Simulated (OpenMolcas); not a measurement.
**Dy²⁺ among point charges: CASSCF levels and susceptibility**

How does a field of 2 point charges split the states of Dy²⁺, and what χT follows?

Program: OpenMolcas 26.06. Level of theory: state-averaged CASSCF, spin-orbit coupling by RASSI with atomic mean-field integrals. These are calculated values, not measurements, unless marked.

### 1 The atom as given

```
Species                           : Dy²⁺ (dysprosium, Z = 66, 64 electrons)
Basis                             : ANO-RCC-VDZP [7s6p4d2f1g], 68 functions
Scalar Hamiltonian                : DKH2, point nucleus
Inactive shells                   : 1s 2s 2p 3s 3p 3d 4s 4p 4d 5s 5p
Active space                      : 10 electrons in 7 orbitals (4f)
Some configurations of this space : 4f¹⁰
Orbitals                          : optimised for the highest spin of each parity, averaged over all roots
```

Outer shells as boxes (Hund's rule):

4f10
```
4f [↑↓][↑↓][↑↓][↑ ][↑ ][↑ ][↑ ]
```

The ion sits among 2 point charges of -1.5 e arranged as a linear pair (D∞h), 2.44 Å from the ion.

Each step is its own input file, run in one work folder so that later steps find the files of earlier ones. Labels, J, g values, rates, χT and fits are worked out afterwards by a script from the matrices that RASSI stores. The input lists half of the charges; inversion (Group=XYZ) makes the rest.

### 2 GATEWAY and SEWARD: basis and integrals

Contents of a.inp:

```
&GATEWAY
Coord
1

Dy 0.0 0.0 0.0
Basis=ANO-RCC-VDZP
Group=XYZ
NoMove
AngMom=0.0 0.0 0.0
AMFI
XField
1 Angstrom 0
0.000000 0.000000 2.440000 -1.500000
&SEWARD
```

Command:

```console
$ OMP_NUM_THREADS=1 MOLCAS_MEM=2252 MOLCAS_PROJECT=a pymolcas a.inp > a.log
```

Output:

```text
Basis set label: DY.ANO-RCC...7S6P4D2F1G.

      Electronic valence basis set:
      ------------------
      Associated Effective Charge  66.000000 au
      Associated Actual Charge     66.000000 au
      Nuclear Model: Point charge

      Shell  nPrim  nBasis  Cartesian Spherical Contaminant
         s      25       7        X
         p      22       6        X
         d      15       4                 X
         f      11       2                 X
         g       4       1                 X
                  Relativistic Douglas-Kroll-Hess integrals:
                    - DKH order of Hamiltonian: 2
                    - DKH order of Properties : 0
                  Atomic mean-field integrals
```

### 3 CASSCF: quintets of even parity, 35 roots

Contents of a.inp:

```
&RASSCF
FileOrb=start.orb
Symmetry=1
Spin=5
nActEl=10 0 0
Inactive=15 12
Ras2=0 7
CIRoot=35 35 1
SDav=35
CIMx=300
Iter=120 100
PrWF=0.3
OrbListing=Nothing
MaxOrb=0
>>> COPY $Project.JobIph JOB001
```

start.orb holds the contracted functions of the basis, ordered by shell, or the orbitals of the step before.

Output (excerpt; [...] marks lines left out):

```text
[...]
      Number of active orbitals                  7
[...]
      Spin quantum number                      2.0
[...]
      Active orbitals                            0   7
[...]
      Number of CSFs                            35
      Number of root(s) required                35
[...]
      Convergence after 10 iterations
[...]
      Natural orbitals and occupation numbers for root  1
      sym 2:   1.500000   1.500000   1.500000   1.000000   1.500000   1.500000   1.500000
      Natural orbitals and occupation numbers for root  2
      sym 2:   1.500000   1.500000   1.500000   1.000000   1.500000   1.500000   1.500000
      Natural orbitals and occupation numbers for root  3
      sym 2:   1.500000   1.500000   1.000000   2.000000   1.000000   1.500000   1.500000
::    RASSCF root number  1 Total energy: -12147.08221345
::    RASSCF root number  2 Total energy: -12147.08221345
::    RASSCF root number  3 Total energy: -12147.07994310
[...]
::    RASSCF root number 27 Total energy: -12146.96037006
::    RASSCF root number 28 Total energy: -12146.96037006
::    RASSCF root number 29 Total energy: -12146.95998430
::    RASSCF root number 30 Total energy: -12146.95998430
```

### 4 Reference wave functions, triplets of even parity, 162 roots

Contents of a.inp:

```
&RASSCF
FileOrb=start.orb
Symmetry=1
Spin=3
nActEl=10 0 0
Inactive=15 12
Ras2=0 7
CIRoot=162 162 1
SDav=210
CIMx=300
Iter=120 100
PrWF=0.3
OrbListing=Nothing
MaxOrb=0
CIOnly
>>> COPY $Project.JobIph JOB002
```

Command:

```console
$ OMP_NUM_THREADS=1 MOLCAS_MEM=2252 MOLCAS_PROJECT=a pymolcas a.inp > a.log
```

Output (excerpt; [...] marks lines left out):

```text
[...]
      Number of active orbitals                  7
[...]
      Spin quantum number                      1.0
[...]
      Active orbitals                            0   7
[...]
      Number of CSFs                           210
      Number of root(s) required               162
[...]
      Natural orbitals and occupation numbers for root  1
      sym 2:   1.471842   1.471842   1.405475   1.421037   1.405475   1.403292   1.421037
      Natural orbitals and occupation numbers for root  2
      sym 2:   1.471153   1.471033   1.397717   1.397361   1.405353   1.433047   1.424335
      Natural orbitals and occupation numbers for root  3
      sym 2:   1.471153   1.471033   1.405353   1.424335   1.397717   1.397361   1.433047
::    RASSCF root number  1 Total energy: -12146.99072677
::    RASSCF root number  2 Total energy: -12146.99071036
::    RASSCF root number  3 Total energy: -12146.99071036
[...]
::    RASSCF root number 27 Total energy: -12146.95726974
::    RASSCF root number 28 Total energy: -12146.95720896
::    RASSCF root number 29 Total energy: -12146.95720896
::    RASSCF root number 30 Total energy: -12146.95704384
```

CIOnly: the orbitals of an earlier block are kept, and only the CI is solved.

### 5 CASSCF: singlets of even parity, 162 roots

Contents of a.inp:

```
&RASSCF
FileOrb=start.orb
Symmetry=1
Spin=1
nActEl=10 0 0
Inactive=15 12
Ras2=0 7
CIRoot=162 162 1
SDav=196
CIMx=300
Iter=120 100
PrWF=0.3
OrbListing=Nothing
MaxOrb=0
CIOnly
>>> COPY $Project.JobIph JOB003
```

Command:

```console
$ OMP_NUM_THREADS=1 MOLCAS_MEM=2252 MOLCAS_PROJECT=a pymolcas a.inp > a.log
```

Output (excerpt; [...] marks lines left out):

```text
[...]
      Number of active orbitals                  7
[...]
      Spin quantum number                      0.0
[...]
      Active orbitals                            0   7
[...]
      Number of CSFs                           196
      Number of root(s) required               162
[...]
      Natural orbitals and occupation numbers for root  1
      sym 2:   1.594890   1.594890   1.588346   1.314970   1.588346   1.003588   1.314970
      Natural orbitals and occupation numbers for root  2
      sym 2:   1.613672   1.538219   1.789408   1.372293   1.270721   1.069377   1.346310
      Natural orbitals and occupation numbers for root  3
      sym 2:   1.613672   1.538219   1.270721   1.069377   1.789408   1.372293   1.346310
::    RASSCF root number  1 Total energy: -12146.93893200
::    RASSCF root number  2 Total energy: -12146.93880078
::    RASSCF root number  3 Total energy: -12146.93880078
[...]
::    RASSCF root number 27 Total energy: -12146.90605127
::    RASSCF root number 28 Total energy: -12146.90605127
::    RASSCF root number 29 Total energy: -12146.90545637
::    RASSCF root number 30 Total energy: -12146.90545637
```

CIOnly: the orbitals of an earlier block are kept, and only the CI is solved.

### 6 RASSI: spin-orbit coupling between the states

Contents of a.inp:

```
&RASSI
NrOfJobIphs=3 32 106 31
1 2 3 4 5 6 7 8 9 10 11 12 13 14 15 16 17 18 19 20 21 22 23 24 25 26 27
28 29 30 31 32
1 2 3 4 5 6 7 8 9 10 11 12 13 14 15 16 17 18 19 20 21 22 23 24 25 26 27
28 29 30 31 32 33 34 35 36 37 38 39 40 41 42 43 44 45 46 47 48 49 50 51
52 53 54 55 56 57 58 59 60 61 62 63 64 65 66 67 68 69 70 71 72 73 74 75
76 77 78 79 80 81 82 83 84 85 86 87 88 89 90 91 92 93 94 95 96 97 98 99
100 101 102 103 104 105 106
1 2 3 4 5 6 7 8 9 10 11 12 13 14 15 16 17 18 19 20 21 22 23 24 25 26 27
28 29 30 31
IphNames
JOB001
JOB002
JOB003
EJob
SpinOrbit
DIPRint=1.0
SOCoupling=1000.0
Subsets=2
Property=9
'ANGMOM' 1 'ANGMOM' 2 'ANGMOM' 3 'MLTPL  1' 1 'MLTPL  1' 2 'MLTPL  1' 3
'AMFI' 1 'AMFI' 2 'AMFI' 3
SOProperty=3
'ANGMOM' 1 'ANGMOM' 2 'ANGMOM' 3
```

Output:

```text
SPIN-FREE ENERGIES:
  (Shifted by EMIN (a.u.) =     -12147.0822134519)

 SF State       Relative EMIN(au)   Rel lowest level(eV)    D:o, cm**(-1)      L_eff

     1             0.0000000000        0.0000000000              0.0000         6.0
     2             0.0000000000        0.0000000000              0.0000         6.0
     3             0.0022703516        0.0617794156            498.2846         6.0
     4             0.0022703516        0.0617794156            498.2846         6.0
     5             0.0032658627        0.0888686511            716.7740         6.0
     6             0.0032658627        0.0888686511            716.7740         6.0
     7             0.0038860700        0.1057453511            852.8938         6.0
     8             0.0038860700        0.1057453511            852.8938         6.0
     9             0.0043939379        0.1195651415            964.3579         6.0
    10             0.0043939379        0.1195651415            964.3579         6.0
    11             0.0047717294        0.1298453728           1047.2736         6.0
    12             0.0047717294        0.1298453728           1047.2736         6.0
    13             0.0049154911        0.1337573256           1078.8256         6.0
    14             0.0743831389        2.0240683236          16325.2120         3.0
    15             0.0752687014        2.0481657062          16519.5705         3.0
    16             0.0752687014        2.0481657062          16519.5705         3.0
    17             0.0771875489        2.1003802059          16940.7088         3.0
    18             0.0771875489        2.1003802059          16940.7088         3.0
    19             0.0776116784        2.1119213583          17033.7945         0.0
    20             0.0808458116        2.1999266050          17743.6047         3.0
    21             0.0808458116        2.1999266050          17743.6047         3.0
    33             0.0914866863        2.4894795561          20079.0067         7.0
    34             0.0915030915        2.4899259642          20082.6073         7.0
    35             0.0915030915        2.4899259642          20082.6073         7.0
    36             0.0915514807        2.4912427027          20093.2275         7.0
    37             0.0915514807        2.4912427027          20093.2275         7.0
    38             0.0916334079        2.4934720561          20111.2084         7.0
    39             0.0916334079        2.4934720561          20111.2084         7.0
    40             0.0917572057        2.4968407645          20138.3789         7.0
    41             0.0917572057        2.4968407645          20138.3789         7.0
    42             0.0919358578        2.5017021364          20177.5885         7.0
    43             0.0919358578        2.5017021364          20177.5885         7.0
    44             0.0922070267        2.5090810170          20237.1032         7.0
    45             0.0922070267        2.5090810170          20237.1032         7.0
    46             0.0925246130        2.5177229818          20306.8053         7.0
    47             0.0925246130        2.5177229818          20306.8053         7.0
    48             0.1130989170        3.0775783154          24822.3431         5.0
    49             0.1130989170        3.0775783154          24822.3431         5.0
    50             0.1145879848        3.1180979146          25149.1557         4.9
    51             0.1145879848        3.1180979146          25149.1557         4.9
Eigenvalues of complex Hamiltonian:
   -----------------------------------
  (Shifted by EMIN (a.u.) =     -12147.0822134519)

 SO State       Relative EMIN(au)   Rel lowest level(eV)    D:o, cm**(-1)     J-value

     1            -0.0298501103        0.0000000000              0.0000         2.4
     2            -0.0298501103        0.0000000000              0.0000         2.4
     3            -0.0283219369        0.0415837163            335.3953         4.3
     4            -0.0283219369        0.0415837163            335.3953         4.3
     5            -0.0273751201        0.0673479157            543.1976         5.5
     6            -0.0273751201        0.0673479157            543.1976         5.5
     7            -0.0267556843        0.0842036229            679.1480         6.4
     8            -0.0267556843        0.0842036229            679.1480         6.4
     9            -0.0263001975        0.0965980485            779.1158         7.0
    10            -0.0263001975        0.0965980485            779.1158         7.0
    11            -0.0259372347        0.1064747697            858.7769         7.4
    12            -0.0259372347        0.1064747697            858.7769         7.4
    13            -0.0256552490        0.1141479931            920.6657         7.8
    14            -0.0256552490        0.1141479931            920.6657         7.8
    15            -0.0254713649        0.1191517335            961.0235         7.9
    16            -0.0254713649        0.1191517334            961.0235         7.9
    17            -0.0254070131        0.1209028358            975.1471         8.0
    18            -0.0099504760        0.5414966372           4367.4649         2.2
    19            -0.0099504760        0.5414966372           4367.4649         2.2
    20            -0.0088155937        0.5723783552           4616.5428         4.0
    21            -0.0088155937        0.5723783552           4616.5428         4.0
    22            -0.0079031152        0.5972081617           4816.8087         5.1
    23            -0.0079031152        0.5972081617           4816.8087         5.1
    24            -0.0072430139        0.6151704338           4961.6842         5.8
    25            -0.0072430139        0.6151704338           4961.6842         5.8
    26            -0.0067794791        0.6277838581           5063.4183         6.4
    27            -0.0067794791        0.6277838580           5063.4183         6.4
    28            -0.0064681061        0.6362567478           5131.7568         6.7
    29            -0.0064681061        0.6362567478           5131.7568         6.7
    30            -0.0062876335        0.6411676586           5171.3659         6.9
    31            -0.0062876335        0.6411676583           5171.3659         6.9
    32            -0.0062285026        0.6427766916           5184.3436         7.0
    33             0.0046504093        0.9388069653           7571.9888         2.0
    34             0.0046504093        0.9388069653           7571.9888         2.0
    35             0.0056456909        0.9658899586           7790.4279         3.6
    36             0.0056456909        0.9658899587           7790.4279         3.6
    37             0.0066310221        0.9927021859           8006.6831         4.6
    38             0.0066310221        0.9927021859           8006.6831         4.6
    39             0.0073273353        1.0116498339           8159.5062         5.3
    40             0.0073273353        1.0116498339           8159.5062         5.3
    41             0.0077486360        1.0231140095           8251.9710         5.7
Weights of the five most important spin-orbit-free states for each spin-orbit state.

 SO State  Total energy (au)           Spin-free states, spin, and weights
 -------------------------------------------------------------------------------------------------------
    1        -0.029850       2 2.0  0.4775    1 2.0  0.4775   47 1.0  0.0220   46 1.0  0.0220  155 0.0  0.0004
    2        -0.029850       1 2.0  0.4775    2 2.0  0.4775   46 1.0  0.0220   47 1.0  0.0220  154 0.0  0.0004
    3        -0.028322       3 2.0  0.3334    4 2.0  0.3334    1 2.0  0.1434    2 2.0  0.1434   44 1.0  0.0194
    4        -0.028322       3 2.0  0.3334    4 2.0  0.3334    1 2.0  0.1434    2 2.0  0.1434   44 1.0  0.0194
    5        -0.027375       6 2.0  0.2438    5 2.0  0.2438    3 2.0  0.2010    4 2.0  0.2010    2 2.0  0.0343
    6        -0.027375       5 2.0  0.2438    6 2.0  0.2438    4 2.0  0.2010    3 2.0  0.2010    1 2.0  0.0343
    7        -0.026756       6 2.0  0.2265    5 2.0  0.2265    7 2.0  0.1751    8 2.0  0.1751    4 2.0  0.0975
    8        -0.026756       5 2.0  0.2265    6 2.0  0.2265    7 2.0  0.1751    8 2.0  0.1751    3 2.0  0.0975
    9        -0.026300       7 2.0  0.2279    8 2.0  0.2279    6 2.0  0.1678   10 2.0  0.1215    9 2.0  0.1215
   10        -0.026300       7 2.0  0.2279    8 2.0  0.2279    5 2.0  0.1678    9 2.0  0.1215   10 2.0  0.1215
   11        -0.025937       8 2.0  0.2930   10 2.0  0.2110    9 2.0  0.2110   11 2.0  0.0814   12 2.0  0.0814
   12        -0.025937       7 2.0  0.2930    9 2.0  0.2110   10 2.0  0.2110   11 2.0  0.0814   12 2.0  0.0814
```

Time for these steps: 91 s (1 thread of Intel Xeon Platinum 8259CL at 2.50GHz (Skylake/Cascade Lake), shared host).

States without spin-orbit coupling:

| state | degeneracy | E (cm-1) | free-ion L (%) |
| --- | --- | --- | --- |
| 5I | 2 | 0 | I (100) |
| 5H | 2 | 498 | I (100) |
| 5Gamma | 2 | 717 | I (100) |
| 5Phi | 2 | 853 | I (100) |
| 5Delta | 2 | 964 | I (100) |
| 5Pi | 2 | 1047 | I (100) |
| 5Sigma | 1 | 1079 | I (100) |
| 5Sigma | 1 | 16325 | F (100) |
| 5Pi | 2 | 16520 | F (99) |
| 5Delta | 2 | 16941 | F (98) |
| 5Sigma | 1 | 17034 | S (100) |
| 5Phi | 2 | 17744 | F (96) |
| 3Sigma | 1 | 20079 | K (100) |
| 3Pi | 2 | 20083 | K (100) |
| 3Delta | 2 | 20093 | K (100) |
| 3Phi | 2 | 20111 | K (100) |
| 3Gamma | 2 | 20138 | K (100) |
| 3H | 2 | 20178 | K (99) |
| 3I | 2 | 20237 | K (100) |
| 3K | 2 | 20307 | K (100) |
| 3H | 2 | 24822 | H (100) |
| 3Gamma | 2 | 25149 | H (91) |
| 3Phi | 2 | 25487 | H (91) |
| 3Delta | 2 | 25775 | H (96) |

With spin-orbit coupling:

| E (cm-1) | Degeneracy | 2S+1 | J | abs mJ (%) | g |
| --- | --- | --- | --- | --- | --- |
| 0.0 | 2 | 5 | 8.00 | 8 (100) | 0.00 0.00 19.92 |
| 335.4 | 2 | 5 | 8.00 | 7 (100) | 0.00 0.00 17.33 |
| 543.2 | 2 | 5 | 8.00 | 6 (100) | 0.00 0.00 14.83 |
| 679.1 | 2 | 5 | 8.00 | 5 (100) | 0.00 0.00 12.35 |
| 779.1 | 2 | 5 | 8.00 | 4 (100) | 0.00 0.00 9.87 |
| 858.8 | 2 | 5 | 7.99 | 3 (100) | 0.00 0.00 7.39 |
| 920.7 | 2 | 5 | 7.99 | 2 (100) | 0.00 0.00 4.92 |
| 961.0 | 2 | 5 | 7.99 | 1 (100) | 0.00 0.00 2.45 |
| 975.1 | 1 | 5 | 7.99 | 0 (100) |  |
| 4367 | 2 | 5 | 7.00 | 7 (100) | 0.00 0.00 16.56 |
| 4617 | 2 | 5 | 6.99 | 6 (100) | 0.00 0.00 14.00 |
| 4817 | 2 | 5 | 6.99 | 5 (100) | 0.00 0.00 11.61 |
| 4962 | 2 | 5 | 6.99 | 4 (100) | 0.00 0.00 9.28 |
| 5063 | 2 | 5 | 6.99 | 3 (100) | 0.00 0.00 6.95 |
| 5132 | 2 | 5 | 6.99 | 2 (100) | 0.00 0.00 4.62 |
| 5171 | 2 | 5 | 6.99 | 1 (100) | 0.00 0.00 2.31 |
| 5184 | 1 | 5 | 6.99 | 0 (100) |  |
| 7572 | 2 | 5 | 6.01 | 6 (100) | 0.00 0.00 13.09 |
| 7790 | 2 | 5 | 5.99 | 5 (100) | 0.00 0.00 10.57 |
| 8007 | 2 | 5 | 5.99 | 4 (100) | 0.00 0.00 8.39 |
| 8160 | 2 | 5 | 5.99 | 3 (100) | 0.00 0.00 6.29 |
| 8252 | 2 | 5 | 5.99 | 2 (100) | 0.00 0.00 4.18 |
| 8300 | 2 | 5 | 5.99 | 1 (100) | 0.00 0.00 2.08 |
| 8315 | 1 | 5 | 5.99 | 0 (100) |  |

The table of states holds 24 of 92 computed; the rest, higher up, is left out. Principal g values are given for doublets only; a zero marks a field direction without first-order Zeeman splitting.

Powder χT (cm³ K/mol): 12.42 at 2 K, 12.44 at 5 K, 12.47 at 10 K, 12.54 at 20 K, 12.74 at 50 K, 13.05 at 100 K, 13.30 at 150 K, 13.48 at 200 K, 13.60 at 250 K, 13.70 at 300 K.

Stevens parameters of the J = 8 multiplet, 975 cm⁻¹ wide (cm⁻¹): B20 = -4.795e+00, B40 = -2.923e-03, B60 = -1.106e-05.

Orbitals of the lowest block (energies include the constant potential of the surroundings):

```
shell     space  energy (hartree)  mean occupation  ⟨r²⟩ (bohr²)
   1s  inactive        -1983.6295            2.000      0.000576
   2s  inactive         -334.9123            2.000       0.00943
   2p  inactive         -297.7269            6.000       0.00764
   3s  inactive          -76.3570            2.000        0.0624
   3p  inactive          -64.6365            6.000        0.0626
   3d  inactive          -49.1887           10.000        0.0527
   4s  inactive          -15.8770            2.000         0.318
   4p  inactive          -11.9091            6.000         0.359
   4d  inactive           -6.3162           10.000         0.436
   4f      RAS2                             10.000         0.889
   5s  inactive           -2.0334            2.000          2.00
   5p  inactive           -1.0048            6.000          2.75
```

### 7 What came out

| quantity | value |
| --- | --- |
| method | CASSCF |
| spin-free ground state | 5I, 2-fold in its orbital part |
| first state of the same spin within the active space | 5H at 498 cm⁻¹ |
| lowest level | 2-fold, g = 0.00, 0.00, 19.92 |
| next level | 335.4 cm⁻¹ |
| χT at 300 K | 13.70 cm³ K/mol |
| effective moment at 300 K | 10.47 μB |

**Reading.** The spin-free ground state (5I) comes to 100 % from free-ion I terms and keeps the highest spin of the shell. The triplets, singlets rest on orbitals optimised for another spin in at least one step, which raises them against the optimised states. Not all states of the active space went into the spin-orbit step. High states of lower spin are left out of the spin-orbit mixing, and CASSCF puts spin-flip levels too high. Point charges carry no covalency, so the field is a model and not that of real ligands.
